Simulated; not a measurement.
# HO: one candidate structure, part 3 of 3

Where does HO go from the start given, structure reported for this formula (P4_12_12, No. 92)?

DFT PBE, scalar-relativistic, plane waves, PAW. Earlier steps stand in the parts before.

**4. Relaxation repeated from the new cell**

File input.yaml:

```yaml
crystal:
  lattice:
    - [4.2904267512, 0.0, 0.0]
    - [0.0, 4.2904267512, 0.0]
    - [0.0, 0.0, 7.763025315]
  atoms:
    - { symbol: H, position: [0.9163679485, 0.3101510717, 0.1285727186] }
    - { symbol: H, position: [0.1898489283, 0.4163679485, 0.3785727186] }
    - { symbol: H, position: [0.0836320515, 0.6898489283, 0.6285727186] }
    - { symbol: H, position: [0.8101510717, 0.5836320515, 0.8785727186] }
    - { symbol: H, position: [0.4163679485, 0.1898489283, 0.6214272814] }
    - { symbol: H, position: [0.6898489283, 0.0836320515, 0.3714272814] }
    - { symbol: H, position: [0.5836320515, 0.8101510717, 0.1214272814] }
    - { symbol: H, position: [0.3101510717, 0.9163679485, 0.8714272814] }
    - { symbol: O, position: [0.0343735694, 0.1934236774, 0.2201851688] }
    - { symbol: O, position: [0.3065763226, 0.5343735694, 0.4701851688] }
    - { symbol: O, position: [0.9656264306, 0.8065763226, 0.7201851688] }
    - { symbol: O, position: [0.6934236774, 0.4656264306, 0.9701851688] }
    - { symbol: O, position: [0.5343735694, 0.3065763226, 0.5298148312] }
    - { symbol: O, position: [0.8065763226, 0.9656264306, 0.2798148312] }
    - { symbol: O, position: [0.4656264306, 0.6934236774, 0.0298148312] }
    - { symbol: O, position: [0.1934236774, 0.0343735694, 0.7798148312] }
basis:
  ecutwfc: 420
kpoints:
  mp_grid: { grid: [6, 6, 4] }
hamiltonian:
  xc: pbe
scf:
  occupations: { method: gaussian, width: 0.02 }
output:
  forces: true
  stress: true
  eigenvalues: true
relax:
  adjacent_minimum: "off"
  f_tol: 0.01
  max_steps: 80
  cell: { stress_tol: 0.05 }
```

Command:

```sh
$ dft run input.yaml --threads 1 --pin off --max-ram 2560MiB --backend cpu --events-out ev --progress --plain --runs-dir out
```

What it wrote:

```text
Warning: RAYON_NUM_THREADS=1 ignored (pool sized by the plan → 1); use --threads N
Engine: dft, aarch64-unknown-linux-gnu
Pseudopotentials: kind: paw
Pseudopotential: H, paw, valence charge 1, recommended cutoff 420 eV (normal), H.paw
Pseudopotential: O, paw, valence charge 6, recommended cutoff 420 eV (normal), O.paw
Functional definition: PBE
  parameter kappa = 0.804
  parameter beta = 0.06672455060314922
  exchange = pbe_x(kappa = kappa, mu = beta*pi^2/3)
  correlation = pbe_c(beta = beta)
Crystal: 16 atoms, lattice volume = 142.900 Å³
Basis set: ecut = 420 eV, 2785 PW (Γ), exchange–correlation on 60×60×108 points (8 copies of the dense FFT grid, shifted against one another)
Bands: 44, of which v1, the nominal top of the filled ones, is band 28 counted from 1 (27 counted from 0)
Symmetry: 8 space group operations
Space group: P41212 (ITA 92), of the structure as read, at distance tolerance 5.2e-5 Å
k-points: 30 of 144 (time reversal used)
Non-local potential: H, projectors of the file, l = 0: 2, l = 1: 1
Non-local potential: O, projectors of the file, l = 0: 2, l = 1: 2, l = 2: 1
PAW form: soft (Blöchl's): semilocal exchange-correlation on the pseudo side does not see the compensation charge
PAW one-centre angular grid: H, 110 points (default); XC on 64 Gauss nodes
PAW one-centre angular grid: O, 110 points (default); XC on 64 Gauss nodes
Initial density: superposition of atomic densities (neutral atoms: chi_scale 0, normalization atom), corrected by the library's trained network
Initial wavefunctions: pseudopotential atomic-orbital guess
Functional: x = pbe(κ = 0.804, μ = 0.2195149727645171), c = pbe(β = 0.06672455060314922)
SCF iter   1: F=—  HF=-4655.077319 eV  |F-HF|=—  |Δ(HF+E_count)|=         —  Δρ=6.15e-3  dr2=1.84e-2  ethr=1.77e-3  ⟨swp⟩=6.4  Hψ=5656  notcnv=0  defer=20
preconditioner: auto → Resta (q_TF=auto, 2.334 Å⁻¹)  ε∞=2.8  [insulator: Δε(μ)=4.622 eV  Ē_g=17.553 eV  σ=0.020 eV  W_gap=1.00  n_scr=36 (ndim 8)  ℏωp=23.2 eV  f_vac=0.174  D(μ)=0.00/eV (n_scr^D=0)  ε∞_Penn≈2.8]
SCF iter   2: F=—  HF=-4655.072069 eV  |F-HF|=—  |Δ(HF+E_count)|=   5.25e-3  Δρ=2.96e-3  dr2=4.77e-3  ethr=3.28e-5  ⟨swp⟩=2.2  Hψ=2254  notcnv=0  defer=345
SCF iter   3: F=—  HF=-4655.071130 eV  |F-HF|=—  |Δ(HF+E_count)|=   9.39e-4  Δρ=2.91e-4  dr2=8.71e-5  ethr=8.52e-6  ⟨swp⟩=2.0  Hψ=1790  notcnv=0  defer=345
SCF iter   4: F=—  HF=-4655.070974 eV  |F-HF|=—  |Δ(HF+E_count)|=   1.56e-4  Δρ=1.34e-4  dr2=1.76e-5  ethr=1.56e-7  ⟨swp⟩=2.0  Hψ=1831  notcnv=0  defer=345
SCF iter   5: F=—  HF=-4655.070976 eV  |F-HF|=—  |Δ(HF+E_count)|=   2.09e-6  Δρ=2.89e-5  dr2=6.62e-7  ethr=3.15e-8  ⟨swp⟩=2.3  Hψ=1875  notcnv=0  defer=345
SCF iter   6: F=-4655.070977 eV  HF=-4655.070977 eV  |F-HF|=4.96e-8  |Δ(HF+E_count)|=   6.52e-7  Δρ=6.05e-6  dr2=3.24e-8  ethr=1.79e-10  ⟨swp⟩=9.9  Hψ=6821  notcnv=0
SCF 1 converged in 6 iterations: F = -4655.070977 eV  dr2 = 3.24e-8
relax step   1: F+E_penalty+E_count = -4655.07097685 eV  Δ(F+E_penalty+E_count) = +0.000e0 eV  max|allowed force component| = 1.434e-3 eV/Å  Δτ_max = 0.0000 Å  P = +0.007 GPa  Ω = 142.900 Å³  (6 SCF iters, dr2 threshold 1.00e-7 eV, accepted)
Initial density: handed on by an earlier stage of this run
Initial wavefunctions: pseudopotential atomic-orbital guess (no wavefunctions were taken with the density)
iter 1 solved again at ethr=2.91e-8 eV; its pass at ethr=3.10e-3 eV (dr2=1.63e-5 eV) is discarded
SCF iter   1: F=—  HF=-4655.071218 eV  |F-HF|=—  |Δ(HF+E_count)|=         —  Δρ=6.17e-6  dr2=3.31e-8  ethr=2.91e-8  ⟨swp⟩=3.6  Hψ=9845  notcnv=0
preconditioner: auto → Resta (q_TF=auto, 2.334 Å⁻¹)  ε∞=2.8  [insulator: Δε(μ)=4.622 eV  Ē_g=17.565 eV  σ=0.020 eV  W_gap=1.00  n_scr=36 (ndim 8)  ℏωp=23.2 eV  f_vac=0.172  D(μ)=0.00/eV (n_scr^D=0)  ε∞_Penn≈2.8]
SCF iter   2: F=—  HF=-4655.070977 eV  |F-HF|=—  |Δ(HF+E_count)|=   2.41e-4  Δρ=3.07e-6  dr2=1.10e-8  ethr=5.91e-11  ⟨swp⟩=2.7  Hψ=2293  notcnv=0
SCF iter   3: F=—  HF=-4655.070977 eV  |F-HF|=—  |Δ(HF+E_count)|=   2.26e-8  Δρ=1.00e-6  dr2=1.32e-9  ethr=1.96e-11  ⟨swp⟩=2.0  Hψ=1919  notcnv=0
SCF iter   4: F=-4655.070977 eV  HF=-4655.070977 eV  |F-HF|=5.82e-11  |Δ(HF+E_count)|=   1.81e-9  Δρ=3.46e-7  dr2=5.46e-11  ethr=1.00e-12  ⟨swp⟩=3.2  Hψ=5148  notcnv=0
SCF 2 converged in 4 iterations: F = -4655.070977 eV  dr2 = 5.46e-11
relax step   2: F+E_penalty+E_count = -4655.07097686 eV  Δ(F+E_penalty+E_count) = -8.339e-9 eV  max|allowed force component| = 1.466e-3 eV/Å  Δτ_max = 0.0000 Å  P = +0.008 GPa  Ω = 142.900 Å³  stress off target by 2.01e-2 GPa  SCF on the basis re-selected at this cell (its energy is not comparable with the rows above)  (4 SCF iters)
basis re-selected at this cell: Δ(F+E_penalty+E_count) = -8.339e-9 eV, ΔP = +0.000 GPa vs the last step (what re-selecting the basis moved, of the pressure what is left beyond the Pulay correction that the steps carried, after the strain that the cell walked since its last selection, with what the two solves' SCF thresholds leave and, on support functions, any second-order correction that the steps lacked; it is no measure of the basis error at this ecutwfc). This SCF's stress stands 2.01e-2 GPa from its target on what of the cell is left free (relax.cell.stress_tol is 5.00e-2 GPa) and its largest allowed force component is 1.47e-3 eV/Å (relax.f_tol is 1.00e-2 eV/Å): within both
SCF converged after 4 iterations
Free energy (F): -4655.070977 eV
Harris-Foulkes:  -4655.070977 eV  (|F-HF|=5.82e-11)
Internal energy: -4655.070977 eV  (E = F + TS)
E sigma→0 (E₀):  -4655.070977 eV
Fermi energy:    1.860454 eV
--- Per-component energies (eV) ---
  E_band       = -474.000773
  E_kinetic    = 1496.255081
  E_local      = -4083.961347  (includes V_loc(G=0)·N_el)
  E_nonlocal   = 399.018334
  E_hartree    = 1418.162613
  E_xc         = -653.279163
  E_vxc        = -834.019044  (∫ρ·V_xc dr)
  E_paw        = -1266.061130  (= ΣΔE_a)
  E_vpaw       = -287.629223  (= ΣTr[D̂ρ^β])
  E_aug_tail   = 0.010060  (compensation charges beyond the density's cutoff)
  E_ewald      = -1965.215424
  E_smearing   = -0.000000  (= −TS)
  E_closure    = -0.000000  (closes the sum)
  Σ components = -4655.070977   (vs F -4655.070977, Δ=0.00e0)
--- Forces (eV/Å), atoms counted from 1 ---
  atom   1  H     -0.00095183     0.00134395    -0.00125576
  atom   2  H     -0.00134395    -0.00095183    -0.00125576
  atom   3  H      0.00095183    -0.00134395    -0.00125576
  atom   4  H      0.00134395     0.00095183    -0.00125576
  atom   5  H     -0.00095183    -0.00134395     0.00125576
  atom   6  H     -0.00134395     0.00095183     0.00125576
  atom   7  H      0.00095183     0.00134395     0.00125576
  atom   8  H      0.00134395    -0.00095183     0.00125576
  atom   9  O      0.00146618    -0.00142049     0.00093552
  atom  10  O      0.00142049     0.00146618     0.00093552
  atom  11  O     -0.00146618     0.00142049     0.00093552
  atom  12  O     -0.00142049    -0.00146618     0.00093552
  atom  13  O      0.00146618     0.00142049    -0.00093552
  atom  14  O      0.00142049    -0.00146618    -0.00093552
  atom  15  O     -0.00146618    -0.00142049    -0.00093552
  atom  16  O     -0.00142049     0.00146618    -0.00093552
  max |Σ_I F_I| component: 8.67e-18 eV/Å
--- Stress (GPa, compression-positive) ---
        0.020065       0.000000       0.000000
        0.000000       0.020065       0.000000
        0.000000       0.000000      -0.017518
  P = ⅓ Tr σ = 0.0075 GPa (0.075 kbar)
--- Band table (eV; the first three rows and the last of 30) ---
  k-point 0: bands = ["-22.4792", "-22.0927", "-22.0927", "-21.7219", "-16.8089", "-16.3665", "-16.3665", "-15.7478", "-7.9707", "-7.9707", "-7.8778", "-7.4897", "-7.4171", "-5.5838", "-5.5838", "-4.9706", "-4.6578", "-4.6578", "-4.4780", "-4.2419", "-2.1157", "-1.9572", "-1.9226", "-1.9226", "-0.7528", "-0.7528", "-0.7511", "-0.4844", "4.6574", "4.6574", "4.7395", "5.0074", "5.6496", "8.5446", "8.5446", "10.5918", "11.3604", "11.7649", "11.7649", "11.8936", "12.0610", "12.3744", "12.3744", "13.0244"]
  k-point 1: bands = ["-22.4495", "-22.2393", "-21.9484", "-21.7493", "-16.7797", "-16.5520", "-16.1558", "-15.8035", "-7.9536", "-7.9493", "-7.8878", "-7.7128", "-7.0913", "-6.1198", "-5.0780", "-4.9427", "-4.7663", "-4.5657", "-4.4839", "-4.3506", "-2.0509", "-2.0014", "-1.9783", "-1.8489", "-0.9064", "-0.8046", "-0.5912", "-0.4835", "4.6154", "4.6981", "4.7545", "4.9701", "5.9010", "7.4880", "9.5857", "10.6128", "11.4340", "11.4798", "11.6137", "11.7903", "12.0504", "12.1307", "12.7524", "13.0280"]
  k-point 2: bands = ["-22.3650", "-22.3650", "-21.8282", "-21.8282", "-16.6929", "-16.6929", "-15.9534", "-15.9534", "-7.9154", "-7.9154", "-7.8738", "-7.8738", "-6.6381", "-6.6381", "-4.8686", "-4.8686", "-4.6495", "-4.6495", "-4.5077", "-4.5077", "-2.0125", "-2.0125", "-1.9109", "-1.9109", "-0.9080", "-0.9080", "-0.5047", "-0.5047", "4.6360", "4.6360", "4.8731", "4.8731", "6.5608", "6.5608", "10.4011", "10.4011", "11.2896", "11.2896", "11.6150", "11.6150", "12.0482", "12.0482", "13.1844", "13.1844"]
  k-point 29: bands = ["-22.0724", "-22.0724", "-22.0724", "-22.0724", "-16.3992", "-16.3992", "-16.3992", "-16.3992", "-7.8535", "-7.8535", "-7.8535", "-7.8535", "-6.1871", "-6.1871", "-6.1871", "-6.1871", "-4.4964", "-4.4964", "-4.4964", "-4.4964", "-1.3534", "-1.3534", "-1.3534", "-1.3534", "-0.8135", "-0.8135", "-0.8135", "-0.8135", "4.6220", "4.6220", "4.6220", "4.6220", "8.9558", "8.9558", "8.9558", "8.9558", "10.1498", "10.1498", "10.1498", "10.1498", "11.7819", "11.7819", "11.7819", "11.7819"]
--- Relaxed structure (1 steps of the walk, 1 accepted, 1 SCFs on fresh bases) ---
  F+E_penalty+E_count = -4655.07097686 eV   max|allowed force component| = 1.466e-3 eV/Å   (the final SCF, on the basis selected at the relaxed cell)
  cell:  # Å, volume = 142.8999 Å³
    - [4.2904267512, 0.0, 0.0]
    - [0.0, 4.2904267512, 0.0]
    - [0.0, 0.0, 7.763025315]
  atoms:
    - { symbol: H, position: [0.9163679485000001, 0.3101510717, 0.12857271859999997] }
    - { symbol: H, position: [0.1898489283, 0.41636794850000003, 0.37857271859999997] }
    - { symbol: H, position: [0.0836320515, 0.6898489283, 0.6285727186] }
    - { symbol: H, position: [0.8101510717, 0.5836320515, 0.8785727186] }
    - { symbol: H, position: [0.41636794850000003, 0.1898489283, 0.6214272813999999] }
    - { symbol: H, position: [0.6898489283, 0.0836320515, 0.3714272813999999] }
    - { symbol: H, position: [0.5836320515, 0.8101510717, 0.1214272814] }
    - { symbol: H, position: [0.3101510717, 0.9163679485000001, 0.8714272813999999] }
    - { symbol: O, position: [0.034373569400000005, 0.19342367740000002, 0.22018516879999997] }
    - { symbol: O, position: [0.30657632260000006, 0.5343735694, 0.47018516879999994] }
    - { symbol: O, position: [0.9656264306000001, 0.8065763226000001, 0.7201851687999999] }
    - { symbol: O, position: [0.6934236774, 0.4656264306, 0.9701851687999999] }
    - { symbol: O, position: [0.5343735694, 0.30657632260000006, 0.5298148312] }
    - { symbol: O, position: [0.8065763226000001, 0.9656264306000001, 0.2798148312] }
    - { symbol: O, position: [0.4656264306, 0.6934236774, 0.029814831199999996] }
    - { symbol: O, position: [0.19342367740000002, 0.034373569400000005, 0.7798148311999998] }
```

Run time: 36 s. Hardware: 1 thread of Arm Neoverse V1, shared host; peak memory 0.4 GiB.

Relaxation path:

```
step  E - E(step 1) (eV/cell)  largest force component (eV/Å)  pressure (GPa)  volume (Å³)
   1                   0.0000                          0.0014            0.01       142.90
   2                   0.0000                          0.0015            0.01       142.90
```

Step 1 is the start. Step 2 repeats the geometry before it on a plane-wave basis chosen anew for that cell, so its energy need not be comparable with the rows above.

|  | before | after | change |
| --- | --- | --- | --- |
| a (Å) | 4.290 | 4.290 | 0.0 % |
| b (Å) | 4.290 | 4.290 | 0.0 % |
| c (Å) | 7.763 | 7.763 | 0.0 % |
| volume (Å³/atom) | 8.93 | 8.93 | 0.0 % |
| shortest distance (Å) | 1.006 | 1.006 | 0.0 % |
| space group (0.01 Å) | P4_12_12 | P4_12_12 | same |

The run keeps the 8 symmetry operations of the start, so it could not have lowered the symmetry.

**5. Results**

This closing draws on all 3 parts. Changes of volume or cell count from the first structure of part 1.

Formation energies count from the elements, computed with the same settings in runs not shown here.

```
                          quantity                                                                      value
                              cell  a = 4.290 Å, b = 4.290 Å, c = 7.763 Å, α = 90.00°, β = 90.00°, γ = 90.00°
                       space group                                                          P4_12_12 (No. 92)
                            volume                                                               8.93 Å³/atom
                   gap on the mesh                                                                    4.62 eV
formation energy from the elements                                                             -0.522 eV/atom
```

In words: The space group stayed P4_12_12, and from the first guess the volume went from 8.24 to 8.93 Å³/atom. With -0.52 eV/atom it lies under the elements, which doesn't yet make it stable against other compounds of them.

These are semilocal Kohn-Sham gaps, which aren't the measured quantity. Such gaps usually fall short of the measured ones.
